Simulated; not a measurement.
# WSiH₂ (singlet): the correlation ladder, def2-SVP

Aim: climb from Hartree-Fock through coupled cluster and multireference methods for WSiH₂ (singlet) at one geometry and basis, and see what each rung misses.

The runs use an electronic-structure code, Gaussian basis; def2-SVP, core rule «outside noble gas», up to 9 orbitals frozen.

To be run: UHF; CCSD(T) on RHF; CISD; CCSDT(Q) on RHF; CASSCF and MRCISD+Q, 8 electrons in 8 orbitals; CASSCF and NEVPT2, 8 electrons in 8 orbitals.

19 further runs of the same task are left out: 4 for a known fault of the program, 10 that didn't finish, 5 set aside as unsound or not needed. Runs told in other sessions of the task aren't counted.

## Step 1: The geometry

The geometry is a PBE0/def2-TZVP stationary point (not a proven minimum). No spin-orbit coupling is included. Elements past krypton take def2 core potentials.

4 atoms, charge 0, spin multiplicity 1.

Atoms are counted from 1 here; the program's logs count them from 0.

Bond lengths: W1–Si2 2.235 Å, Si2–H3 1.502 Å, Si2–H4 1.505 Å. Angles: W1–Si2–H3 131.6°, W1–Si2–H4 124.1°, H3–Si2–H4 104.3°.

As a file:

```
W     0.00000   -0.00012    0.32310
Si    0.00000    0.00468   -1.91168
H     0.00000    1.13080   -2.90560
H     0.00000   -1.23953   -2.75811
```

In the tables R marks a restricted determinant and U an unrestricted one; 'frontier' is the active space of 8 electrons in 8 orbitals; energies count from the table's Hartree-Fock row.

## Step 2: UHF

Contents of in.yaml:

```yaml
crystal:
  periodic: [false, false, false]
  atoms:
    - {symbol: W, position_ang: [0.000000, -0.000119, 0.323103]}
    - {symbol: Si, position_ang: [0.000000, 0.004683, -1.911682]}
    - {symbol: H, position_ang: [0.000000, 1.130796, -2.905601]}
    - {symbol: H, position_ang: [0.000000, -1.239526, -2.758111]}
basis:
  gaussian: {orbitals: def2-SVP}
magnetization: {spin_polarized: true, initial_magnetization: 0}
hamiltonian: {xc: hf}
output: {orbitals: {seedname: orbitals}}
```

Command:

```console
$ dft run in.yaml --threads 1 --pin off --events-out ev --progress --plain --max-ram 2393MiB
```

Output:

```text
Functional definition: HF
  name "HF"
  cite "Fock, Z. Phys. 61, 126 (1930) doi:10.1007/BF01340294"
  parent pbe
  exchange = exact_x
  correlation = 0
587 factors; integrals over basis functions are off by at most 1.2e-3 eV
mean field evaluation 1: about -9689.1257 eV, gradient 1.6e1 eV
mean field evaluation 2: about -9689.1293 eV, gradient 1.6e1 eV
mean field evaluation 4: about -9691.1800 eV, gradient 1.9e0 eV
mean field evaluation 8: about -9691.3016 eV, gradient 2.8e-1 eV
mean field evaluation 16: about -9691.3826 eV, gradient 1.2e0 eV
mean field evaluation 32: about -9693.1853 eV, gradient 2.2e-2 eV
mean field evaluation 64: about -9685.5084 eV, gradient 5.6e0 eV
mean field evaluation 96: about -9688.6354 eV, gradient 3.3e0 eV
mean field evaluation 128: about -9692.9254 eV, gradient 1.2e-1 eV
mean field evaluation 160: about -9692.5895 eV, gradient 5.9e-1 eV
mean field evaluation 192: about -9687.2961 eV, gradient 1.2e1 eV
mean field evaluation 224: about -9691.8923 eV, gradient 2.3e-1 eV
mean field evaluation 256: about -9692.7053 eV, gradient 1.4e-2 eV
mean field evaluation 288: about -9693.0499 eV, gradient 7.3e-1 eV
mean field evaluation 320: about -9693.1963 eV, gradient 1.0e-2 eV
mean field evaluation 352: about -9693.1794 eV, gradient 7.4e-2 eV
mean field evaluation 384: about -9693.1664 eV, gradient 2.2e-1 eV
mean field evaluation 416: about -9692.9286 eV, gradient 8.4e-1 eV
mean field evaluation 448: about -9692.6925 eV, gradient 8.9e-1 eV
mean field evaluation 480: about -9693.1742 eV, gradient 2.1e-1 eV
mean field evaluation 512: about -9693.1746 eV, gradient 9.8e-2 eV
mean field evaluation 544: about -9693.1887 eV, gradient 1.8e-2 eV
mean field evaluation 576: about -9693.1895 eV, gradient 8.1e-2 eV
mean field evaluation 608: about -9691.8955 eV, gradient 2.7e-1 eV
mean field evaluation 640: about -9693.0867 eV, gradient 1.0e0 eV
mean field evaluation 672: about -9692.1346 eV, gradient 8.0e-1 eV
mean field evaluation 704: about -9691.3811 eV, gradient 4.6e0 eV
mean field evaluation 736: about -9691.8271 eV, gradient 6.6e-1 eV
mean field evaluation 768: about -9692.2104 eV, gradient 7.3e-1 eV
mean field evaluation 800: about -9691.5114 eV, gradient 3.1e-1 eV
mean field evaluation 832: about -9691.7442 eV, gradient 6.6e-1 eV
mean field evaluation 864: about -9693.1903 eV, gradient 5.8e-2 eV
mean field evaluation 896: about -9693.1578 eV, gradient 1.6e-1 eV
mean field evaluation 928: about -9692.7682 eV, gradient 7.8e-1 eV
mean field evaluation 960: about -9693.1909 eV, gradient 5.6e-1 eV
mean field evaluation 992: about -9692.1291 eV, gradient 1.6e-1 eV
mean field evaluation 1024: about -9693.1879 eV, gradient 4.4e-2 eV
mean field evaluation 1056: about -9693.0369 eV, gradient 1.4e0 eV
mean field evaluation 1088: about -9692.0262 eV, gradient 1.9e-1 eV
mean field evaluation 1120: about -9691.2634 eV, gradient 1.0e0 eV
mean field evaluation 1152: about -9691.1932 eV, gradient 3.5e0 eV
mean field evaluation 1184: about -9692.6897 eV, gradient 1.3e0 eV
mean field evaluation 1216: about -9691.2010 eV, gradient 1.3e0 eV
mean field evaluation 1248: about -9692.6319 eV, gradient 8.4e-1 eV
mean field evaluation 1280: about -9691.2762 eV, gradient 3.5e0 eV
mean field evaluation 1312: about -9692.9508 eV, gradient 1.4e0 eV
mean field -9693.20329630 eV, -356.2186508500 hartree, gradient 1.8e-6 eV, S^2 2.471973; 18 other end points of the search recorded, 0 dependent functions left out
reference -9693.20329630 eV, -356.2186508500 hartree; 15, 15 occupied and 45, 45 virtual orbitals, 587 factors
Total energy: -9693.20329630 eV, -356.2186508500 hartree
```

It took 21 s on 1 thread of Arm Neoverse V1, shared host.

From the report: ⟨S²⟩ of the determinant 2.472 (pure singlet: 0.00). The determinant of HF (⟨S²⟩ 2.47) is far from a pure spin state, so its energy mixes those of several spin states; that is harmless only where they are near-degenerate.

The unrestricted solution breaks the spin symmetry, so the restricted determinant is unstable here.

## Step 3: CCSD(T) on RHF

Edit in.yaml of step 2 so:

```diff
@@ -9,4 +9,4 @@
   gaussian: {orbitals: def2-SVP}
-magnetization: {spin_polarized: true, initial_magnetization: 0}
-hamiltonian: {xc: hf}
-output: {orbitals: {seedname: orbitals}}
+magnetization: {spin_polarized: false}
+correlation: {method: ccsd_t, electrons: outside_noble_gas}
+output: {forces: true}
```

Launched as before.

Output:

```text
Functional definition: HF
  name "HF"
  cite "Fock, Z. Phys. 61, 126 (1930) doi:10.1007/BF01340294"
  parent pbe
  exchange = exact_x
  correlation = 0
587 factors; integrals over basis functions are off by at most 1.2e-3 eV
mean field evaluation 1: about -9689.1257 eV, gradient 2.3e1 eV
mean field evaluation 2: about -9689.1293 eV, gradient 2.3e1 eV
mean field evaluation 4: about -9691.1800 eV, gradient 2.7e0 eV
mean field evaluation 8: about -9691.3066 eV, gradient 2.2e-1 eV
mean field evaluation 16: about -9691.3095 eV, gradient 7.2e-2 eV
mean field evaluation 32: about -9691.3040 eV, gradient 2.2e-1 eV
mean field evaluation 64: about -9691.4094 eV, gradient 1.8e-1 eV
mean field evaluation 96: about -9690.2970 eV, gradient 1.1e1 eV
mean field evaluation 128: about -9690.7572 eV, gradient 4.7e0 eV
mean field evaluation 160: about -9691.4240 eV, gradient 5.2e-2 eV
mean field evaluation 192: about -9691.0254 eV, gradient 9.8e0 eV
mean field evaluation 224: about -9691.4176 eV, gradient 1.3e-1 eV
mean field evaluation 256: about -9691.4200 eV, gradient 4.7e-1 eV
mean field evaluation 288: about -9690.2694 eV, gradient 3.5e0 eV
mean field evaluation 320: about -9691.2137 eV, gradient 1.1e0 eV
mean field evaluation 352: about -9691.2244 eV, gradient 3.3e-1 eV
mean field evaluation 384: about -9686.9734 eV, gradient 7.5e-4 eV
mean field evaluation 416: about -9691.3045 eV, gradient 3.8e-1 eV
mean field evaluation 448: about -9690.2156 eV, gradient 5.4e0 eV
mean field evaluation 480: about -9689.0334 eV, gradient 2.2e-1 eV
mean field evaluation 512: about -9690.8407 eV, gradient 1.1e-1 eV
mean field evaluation 544: about -9690.6881 eV, gradient 4.9e-1 eV
mean field evaluation 576: about -9687.8222 eV, gradient 4.5e0 eV
mean field evaluation 608: about -9691.1058 eV, gradient 1.3e0 eV
mean field evaluation 640: about -9690.8427 eV, gradient 1.0e-1 eV
mean field evaluation 672: about -9688.8982 eV, gradient 3.3e0 eV
mean field evaluation 704: about -9689.0835 eV, gradient 8.4e-4 eV
mean field evaluation 736: about -9687.8312 eV, gradient 3.3e0 eV
mean field evaluation 768: about -9685.8656 eV, gradient 3.7e1 eV
mean field evaluation 800: about -9687.7372 eV, gradient 3.6e-2 eV
mean field evaluation 832: about -9687.9284 eV, gradient 2.0e-1 eV
mean field evaluation 864: about -9691.1225 eV, gradient 7.8e-2 eV
mean field evaluation 896: about -9691.1902 eV, gradient 1.3e0 eV
mean field evaluation 928: about -9690.6910 eV, gradient 1.1e-1 eV
mean field evaluation 960: about -9686.9734 eV, gradient 5.4e-3 eV
mean field evaluation 992: about -9689.0674 eV, gradient 1.2e0 eV
mean field evaluation 1024: about -9688.0168 eV, gradient 1.1e1 eV
mean field evaluation 1056: about -9687.5724 eV, gradient 2.8e0 eV
mean field evaluation 1088: about -9691.2295 eV, gradient 1.6e-2 eV
mean field evaluation 1120: about -9689.8781 eV, gradient 6.3e0 eV
mean field evaluation 1152: about -9686.2473 eV, gradient 2.5e1 eV
mean field evaluation 1184: about -9689.7217 eV, gradient 2.5e0 eV
mean field evaluation 1216: about -9686.3103 eV, gradient 2.3e1 eV
mean field evaluation 1248: about -9690.6886 eV, gradient 1.6e-4 eV
mean field evaluation 1280: about -9686.5075 eV, gradient 5.2e0 eV
mean field evaluation 1312: about -9691.3085 eV, gradient 1.0e-2 eV
mean field evaluation 1344: about -9690.8408 eV, gradient 1.3e-2 eV
mean field evaluation 1376: about -9691.1228 eV, gradient 2.9e-1 eV
mean field evaluation 1408: about -9684.9836 eV, gradient 2.5e1 eV
mean field evaluation 1440: about -9686.4560 eV, gradient 2.4e1 eV
mean field evaluation 1472: about -9690.6887 eV, gradient 2.1e-2 eV
mean field evaluation 1504: about -9682.8001 eV, gradient 4.1e1 eV
mean field evaluation 1536: about -9689.0835 eV, gradient 8.3e-4 eV
mean field -9691.42425310 eV, -356.1532722182 hartree, gradient 3.3e-6 eV, S^2 0.000000; 28 other end points of the search recorded, 0 dependent functions left out; unrestricted orbitals would lower it
mean field evaluation 1568: about -9692.9098 eV, gradient 3.9e0 eV
mean field evaluation 1600: about -9691.4097 eV, gradient 1.0e-1 eV
mean field evaluation 1632: about -9691.4239 eV, gradient 8.0e-2 eV
mean field evaluation 1664: about -9691.8032 eV, gradient 1.6e0 eV
mean field evaluation 1696: about -9647.5682 eV, gradient 5.1e2 eV
mean field evaluation 1728: about -9688.9520 eV, gradient 3.5e0 eV
mean field evaluation 1760: about -9692.9254 eV, gradient 1.2e-1 eV
mean field evaluation 1792: about -9692.0818 eV, gradient 1.9e0 eV
mean field evaluation 1824: about -9693.1882 eV, gradient 6.8e-4 eV
mean field evaluation 1856: about -9691.3085 eV, gradient 2.3e-2 eV
mean field evaluation 1888: about -9693.1968 eV, gradient 1.9e-2 eV
mean field evaluation 1920: about -9693.0957 eV, gradient 1.1e0 eV
mean field evaluation 1952: about -9693.1892 eV, gradient 9.7e-3 eV
mean field evaluation 1984: about -9693.1892 eV, gradient 4.6e-4 eV
mean field evaluation 2016: about -9692.2793 eV, gradient 1.4e0 eV
mean field evaluation 2048: about -9692.9993 eV, gradient 5.3e-1 eV
mean field evaluation 2080: about -9693.1993 eV, gradient 1.3e-1 eV
mean field evaluation 2112: about -9691.9414 eV, gradient 1.5e0 eV
mean field evaluation 2144: about -9693.1867 eV, gradient 4.6e-2 eV
mean field evaluation 2176: about -9691.4007 eV, gradient 3.8e-1 eV
mean field evaluation 2208: about -9691.4063 eV, gradient 2.5e-1 eV
mean field evaluation 2240: about -9691.3775 eV, gradient 2.8e0 eV
determinant -9691.42425310 eV, -356.1532722182 hartree, with singles and doubles -9698.98898361 eV, -356.4312709368 hartree
determinant -9691.39474081 eV, -356.1521876615 hartree, with singles and doubles -9698.96427498 eV, -356.4303629114 hartree
determinant -9691.30847272 eV, -356.1490173678 hartree, with singles and doubles -9699.04612296 eV, -356.4333707690 hartree
determinant -9691.22959999 eV, -356.1461188481 hartree, with singles and doubles -9698.50536574 eV, -356.4134983079 hartree
determinant -9691.12251111 eV, -356.1421834047 hartree, with singles and doubles -9698.47413084 eV, -356.4123504466 hartree
determinant -9690.84072840 eV, -356.1318280809 hartree, with singles and doubles -9698.08269825 eV, -356.3979655642 hartree
determinant -9690.68864808 eV, -356.1262392323 hartree, with singles and doubles -9698.05982092 eV, -356.3971248376 hartree
determinant -9689.08349133 eV, -356.0672508096 hartree, with singles and doubles -9696.00704472 eV, -356.3216867039 hartree
determinant -9689.03354111 eV, -356.0654151731 hartree, with singles and doubles -9696.05884373 eV, -356.3235902823 hartree
determinant -9687.93027395 eV, -356.0248708527 hartree, with singles and doubles -9694.41413732 eV, -356.2631484367 hartree
determinant -9686.97341624 eV, -355.9897069806 hartree, with singles and doubles -9693.70219481 eV, -356.2369850319 hartree
determinant -9691.42425310 eV, -356.1532722182 hartree, with singles and doubles -9699.03092173 eV, -356.4328121342 hartree
determinant -9691.39474081 eV, -356.1521876615 hartree, with singles and doubles -9699.00264171 eV, -356.4317728627 hartree
determinant -9691.30847272 eV, -356.1490173678 hartree, with singles and doubles -9699.06777220 eV, -356.4341663641 hartree
determinant -9691.22959999 eV, -356.1461188481 hartree, with singles and doubles -9698.53091862 eV, -356.4144373589 hartree
mean field evaluation 2272: about -9691.1050 eV, gradient 5.2e0 eV
unrestricted determinant -9693.20329630 eV, -356.2186508499 hartree, S^2 2.4720
9 core orbitals not correlated: weight in the atoms' cores, before any rotation towards them, 0.999 or more for the frozen orbitals, at most 0.000 for the correlated occupied ones
reference -9691.30847272 eV, -356.1490173678 hartree; 6, 6 occupied and 45, 45 virtual orbitals, 587 factors
second order -6.96751196 eV of doubles, -0.00000000 eV of singles
cycle   1  -7.75929753 eV  change    1.9e-6 eV  update   8.5e-6
cycle   2  -7.75929708 eV  change    4.5e-7 eV  update   8.3e-6
cycle   3  -7.75929497 eV  change    2.1e-6 eV  update   7.9e-6
cycle   4  -7.75929594 eV  change   -9.8e-7 eV  update   7.4e-6
cycle   5  -7.75929639 eV  change   -4.4e-7 eV  update   6.8e-6
cycle   6  -7.75929316 eV  change    3.2e-6 eV  update   6.3e-6
cycle   7  -7.75929319 eV  change   -3.3e-8 eV  update   5.6e-6
cycle   8  -7.75929281 eV  change    3.8e-7 eV  update   4.8e-6
cycle   9  -7.75929405 eV  change   -1.2e-6 eV  update   3.5e-6
cycle  10  -7.75929272 eV  change    1.3e-6 eV  update   2.2e-6
cycle  11  -7.75929144 eV  change    1.3e-6 eV  update   1.5e-6
cycle  12  -7.75928974 eV  change    1.7e-6 eV  update   1.1e-6
perturbative correction -0.58885788 eV, -0.0216401281 hartree
the calculation of the forces begins
Total energy: -9699.65662035 eV, -356.4558061343 hartree
Atom 0 at     0.000000    -0.000119     0.323103 Å, force    -0.000000     0.072885     0.887105 eV/Å
Atom 1 at     0.000000     0.004683    -1.911682 Å, force    -0.000000    -0.138382    -0.910353 eV/Å
Atom 2 at     0.000000     1.130796    -2.905601 Å, force    -0.000000     0.034611     0.057176 eV/Å
Atom 3 at     0.000000    -1.239526    -2.758111 Å, force    -0.000000     0.030887    -0.033927 eV/Å
Dipole moment:    -0.000000     0.004446     0.572419 e Å
```

Run time: 43 s. Hardware: 1 thread of Arm Neoverse V1, shared host.

From the report: correlation -8.3481 eV; T1 0.042; largest double amplitude 0.21.

## Step 4: CISD

Edit in.yaml of step 3 so:

```diff
@@ -9,4 +9,2 @@
   gaussian: {orbitals: def2-SVP}
-magnetization: {spin_polarized: false}
-correlation: {method: ccsd_t, electrons: outside_noble_gas}
-output: {forces: true}
+correlation: {active_space: {ras: {orbitals: [6, 0, 45], electrons: 12, max_holes: 2, max_particles: 2}, fixed_orbitals: true}}
```

Launched as before.

Output:

```text
Functional definition: HF
  name "HF"
  cite "Fock, Z. Phys. 61, 126 (1930) doi:10.1007/BF01340294"
  parent pbe
  exchange = exact_x
  correlation = 0
587 factors; integrals over basis functions are off by at most 1.2e-3 eV
mean field evaluation 1: about -9689.1257 eV, gradient 2.3e1 eV
mean field evaluation 2: about -9689.1293 eV, gradient 2.3e1 eV
mean field evaluation 4: about -9691.1800 eV, gradient 2.7e0 eV
mean field evaluation 8: about -9691.3066 eV, gradient 2.2e-1 eV
mean field evaluation 16: about -9691.3095 eV, gradient 7.2e-2 eV
mean field evaluation 32: about -9691.3020 eV, gradient 1.3e0 eV
mean field evaluation 64: about -9691.2298 eV, gradient 8.3e-2 eV
mean field evaluation 96: about -9691.4242 eV, gradient 4.3e-2 eV
mean field evaluation 128: about -9691.3964 eV, gradient 1.3e0 eV
mean field evaluation 160: about -9691.4218 eV, gradient 5.5e-2 eV
mean field evaluation 192: about -9691.4220 eV, gradient 5.8e-2 eV
mean field evaluation 224: about -9691.3939 eV, gradient 1.1e-1 eV
mean field evaluation 256: about -9690.7703 eV, gradient 1.5e0 eV
mean field evaluation 288: about -9691.3095 eV, gradient 7.3e-2 eV
mean field evaluation 320: about -9691.4240 eV, gradient 2.3e-2 eV
mean field -9691.42425310 eV, -356.1532722182 hartree, gradient 3.3e-6 eV, S^2 0.000000; 22 other end points of the search recorded, 0 dependent functions left out
reference -9691.42425310 eV, -356.1532722182 hartree; 15, 15 occupied and 45, 45 virtual orbitals, 587 factors
state -9698.00130123 eV, -356.3949742789 hartree
Total energy: -9698.00130123 eV, -356.3949742789 hartree
```

Run time: 8 s. Hardware: 1 thread of Arm Neoverse V1, shared host.

From the report: 54,561 determinants.

[end of part 1 of 2]
